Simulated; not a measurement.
# C2H5NSeSi: trial inputs and their diagnosis

3 inputs were typed for C2H5NSeSi. Each is run as it stands; the log then has to tell whether the result can be used.

The runs use an electronic-structure code, Gaussian basis; the settings change from run to run.

**1. The relaxed structure**

An earlier PBE0-D4 in a triple-zeta def2 set relaxation fixed the geometry.

SMILES `C[SiH]1N=C[Se]1`, 10 atoms, charge 0, spin multiplicity 1.

Atoms are counted from 1 here; the program's logs count them from 0.

Bond lengths: C1–Si2 1.851 Å, C1–H6 1.091 Å, C1–H7 1.093 Å, C1–H8 1.094 Å, Si2–N3 1.764 Å, Si2–Se5 2.310 Å, Si2–H9 1.483 Å, N3–C4 1.268 Å, C4–Se5 1.958 Å, C4–H10 1.094 Å. Angles: Si2–C1–H6 110.6°, Si2–C1–H7 110.5°, Si2–C1–H8 109.9°, H6–C1–H7 108.7°, H6–C1–H8 108.9°, H7–C1–H8 108.3°, C1–Si2–N3 115.2°, C1–Si2–Se5 116.8°, C1–Si2–H9 112.2°, N3–Si2–Se5 84.3°, N3–Si2–H9 112.3°, Se5–Si2–H9 113.3°, Si2–N3–C4 95.7°, N3–C4–Se5 116.2°, N3–C4–H10 125.4°, Se5–C4–H10 118.4°, Si2–Se5–C4 63.7°.

As a file:

```csv
atom,x (Å),y (Å),z (Å)
C1,-0.8792,-1.1228,0.8445
Si2,0.0431,0.4314,0.4467
N3,-0.2471,1.0845,-1.1657
C4,0.9499,0.9643,-1.5677
Se5,2.2183,0.1925,-0.2918
H6,-0.7490,-1.8599,0.0505
H7,-0.5198,-1.5512,1.7832
H8,-1.9454,-0.9049,0.9532
H9,-0.1064,1.4593,1.5054
H10,1.3185,1.2555,-2.5555
```

**2. Input 1**

in.yaml

```yaml
crystal:
  periodic: [false, false, false]
  atoms:
    - {symbol: C, position_ang: [-0.879244, -1.122845, 0.844500]}
    - {symbol: Si, position_ang: [0.043112, 0.431424, 0.446712]}
    - {symbol: N, position_ang: [-0.247085, 1.084512, -1.165650]}
    - {symbol: C, position_ang: [0.949895, 0.964250, -1.567675]}
    - {symbol: Se, position_ang: [2.218300, 0.192473, -0.291769]}
    - {symbol: H, position_ang: [-0.749001, -1.859862, 0.050473]}
    - {symbol: H, position_ang: [-0.519816, -1.551228, 1.783221]}
    - {symbol: H, position_ang: [-1.945419, -0.904898, 0.953155]}
    - {symbol: H, position_ang: [-0.106371, 1.459350, 1.505413]}
    - {symbol: H, position_ang: [1.318529, 1.255524, -2.555479]}
basis:
  gaussian: {orbitals: def2-TZVPPP, fitting: {mean_field: cc-pVTZ-jkfit}}
hamiltonian: {xc: {name: RPBE}}
output: {forces: true}
```

Command:

```sh
> dft run in.yaml --threads 4 --pin off --events-out ev --progress --plain --max-ram 10444MiB
```

Output:

```text
Error: <dir> can't be read: No such file or directory (os error 2)
```

Wall time 0.05 s (4 threads of AMD EPYC 9R45, shared host).

**Diagnosis.** Nothing was computed: the input was turned down at the start. It says: «<dir> can't be read: No such file or directory (os error 2)» The basis set isn't in the library under that name. Fix: choose a basis that the program's library holds for every element.

**3. Input 2**

in.yaml

```yaml
crystal:
  periodic: [false, false, false]
  atoms:
    - {symbol: C, position_ang: [-0.879244, -1.122845, 0.844500]}
    - {symbol: Si, position_ang: [0.043112, 0.431424, 0.446712]}
    - {symbol: N, position_ang: [-0.247085, 1.084512, -1.165650]}
    - {symbol: C, position_ang: [0.949895, 0.964250, -1.567675]}
    - {symbol: Se, position_ang: [2.218300, 0.192473, -0.291769]}
    - {symbol: H, position_ang: [-0.749001, -1.859862, 0.050473]}
    - {symbol: H, position_ang: [-0.519816, -1.551228, 1.783221]}
    - {symbol: H, position_ang: [-1.945419, -0.904898, 0.953155]}
    - {symbol: H, position_ang: [-0.106371, 1.459350, 1.505413]}
    - {symbol: H, position_ang: [1.318529, 1.255524, -2.555479]}
basis:
  gaussian: {orbitals: def2-mTZVP}
magnetization: {spin_polarized: true, initial_magnetization: 1}
hamiltonian: {xc: {name: RPBE}, pseudopotentials: {relativity: none}}
accuracy: high
```

Launched as before.

Output:

```text
Error: a molecule whose nuclei and cores have a total charge of 72 cannot have a net charge of 0 together with 1 unpaired electrons
```

Wall time 0.05 s (4 threads of AMD EPYC 9R45, shared host).

**Diagnosis.** Refused before any calculation. The number of unpaired electrons doesn't fit the electron count. Cure: make charge and initial_magnetization agree: an even electron count takes an even number of unpaired electrons.

**4. Input 3**

in.yaml

```yaml
crystal:
  periodic: [false, false, false]
  atoms:
    - {symbol: C, position_ang: [-0.769897, -0.920634, 0.857444]}
    - {symbol: Si, position_ang: [-0.252448, 0.572077, 0.359971]}
    - {symbol: N, position_ang: [-0.328979, 1.105547, -1.193528]}
    - {symbol: C, position_ang: [0.978060, 0.898502, -1.653649]}
    - {symbol: Se, position_ang: [2.331346, 0.410847, 0.021442]}
    - {symbol: H, position_ang: [-0.778985, -2.001568, 0.171562]}
    - {symbol: H, position_ang: [-0.529241, -1.662080, 1.748712]}
    - {symbol: H, position_ang: [-1.958478, -0.904313, 0.842177]}
    - {symbol: H, position_ang: [-0.429214, 1.133305, 1.779441]}
    - {symbol: H, position_ang: [1.292487, 0.991510, -2.553587]}
basis:
  gaussian: {orbitals: def2-SVPD}
magnetization: {spin_polarized: true, initial_magnetization: 4}
hamiltonian: {xc: {name: BLYP}, dispersion: d4, pseudopotentials: {relativity: scalar}}
output: {forces: true}
```

Launched as before.

Output:

```text
Functional definition: BLYP
  name "BLYP"
  cite "Becke, Phys. Rev. A 38, 3098 (1988) doi:10.1103/PhysRevA.38.3098"
  cite "Lee, Yang & Parr, Phys. Rev. B 37, 785 (1988) doi:10.1103/PhysRevB.37.785"
  parameter beta = 0.0042
  parameter a = 0.04918
  parameter b = 0.132
  parameter c = 0.2533
  parameter d = 0.349
  exchange = b88_x(beta = beta)
  correlation = lyp_c(a = a, b = b, c = c, d = d)
1512 factors; their error is unknown
mean field evaluation 1: about -77439.2575 eV, gradient 6.6e1 eV
mean field evaluation 2: about -77146.3254 eV, gradient 1.7e2 eV
mean field evaluation 4: about -77437.7108 eV, gradient 6.3e1 eV
mean field evaluation 8: about -77463.0430 eV, gradient 2.3e0 eV
mean field evaluation 16: about -77463.0314 eV, gradient 8.2e-3 eV
mean field evaluation 32: about -77460.6343 eV, gradient 1.2e1 eV
mean field evaluation 64: about -77461.1373 eV, gradient 3.6e0 eV
mean field evaluation 96: about -77462.9006 eV, gradient 1.4e0 eV
mean field -77463.03143266 eV, -2846.7138988216 hartree, gradient 1.7e-5 eV, S^2 6.007866; 6 other end points of the search recorded, 0 dependent functions left out
the calculation of the forces begins
reference -77463.03184599 eV, -2846.7139140114 hartree; 38, 34 occupied and 127, 131 virtual orbitals, 1512 factors
Total energy: -77463.64272702 eV, -2846.7363634752 hartree
Relativity: scalar
Atom 0 at    -0.769897    -0.920634     0.857444 Å, force    -4.477710   -11.339377     0.516374 eV/Å
Atom 1 at    -0.252448     0.572077     0.359971 Å, force     2.437782     3.269346     3.375483 eV/Å
Atom 2 at    -0.328979     1.105547    -1.193528 Å, force     1.933047     0.767718    -1.315313 eV/Å
Atom 3 at     0.978060     0.898502    -1.653649 Å, force    -3.994812     0.009078     3.186010 eV/Å
Atom 4 at     2.331346     0.410847     0.021442 Å, force     0.196451    -0.120859     1.673796 eV/Å
Atom 5 at    -0.778985    -2.001568     0.171562 Å, force     0.480225     2.759087     0.330032 eV/Å
Atom 6 at    -0.529241    -1.662080     1.748712 Å, force    -0.058743     2.404026    -0.519558 eV/Å
Atom 7 at    -1.958478    -0.904313     0.842177 Å, force     1.509367     0.313111     0.475908 eV/Å
Atom 8 at    -0.429214     1.133305     1.779441 Å, force    -0.220856     1.165150    -0.747898 eV/Å
Atom 9 at     1.292487     0.991510    -2.553587 Å, force     2.195251     0.772721    -6.974835 eV/Å
Dipole moment:    -0.198330    -0.281113     0.180639 e Å
```

Wall time 4.2 s (4 threads of AMD EPYC 9R45, shared host); peak memory 0.41 GiB.

What is wrong: It ended without an error, which proves nothing about the input. The spin is set far too high for this molecule. Its coordinates are also moved off the relaxed structure (shortest distance 0.96 Å, against 1.09 Å), and have to be restored too. It asks for 4 unpaired electrons; the ground state has 0. Its energy belongs to an excited spin state, not the ground state. Fix: set initial_magnetization back to that of the ground state.

**5. Summary**

| input | level | ended | cause | time |
| --- | --- | --- | --- | --- |
| 1 | RPBE/def2-TZVPPP | refused | the basis set isn't in the library under that name | 0.05 s |
| 2 | RPBE/def2-mTZVP | refused | the number of unpaired electrons doesn't fit the electron count | 0.05 s |
| 3 | BLYP/def2-SVPD | converged | the spin is set far too high for this molecule | 4.2 s |

In words: 2 refused, 1 converged. A refusal costs next to no computing time. The dangerous case is the input that converges on a wrong geometry, charge, spin, basis or grid: often only a look at the input shows it.
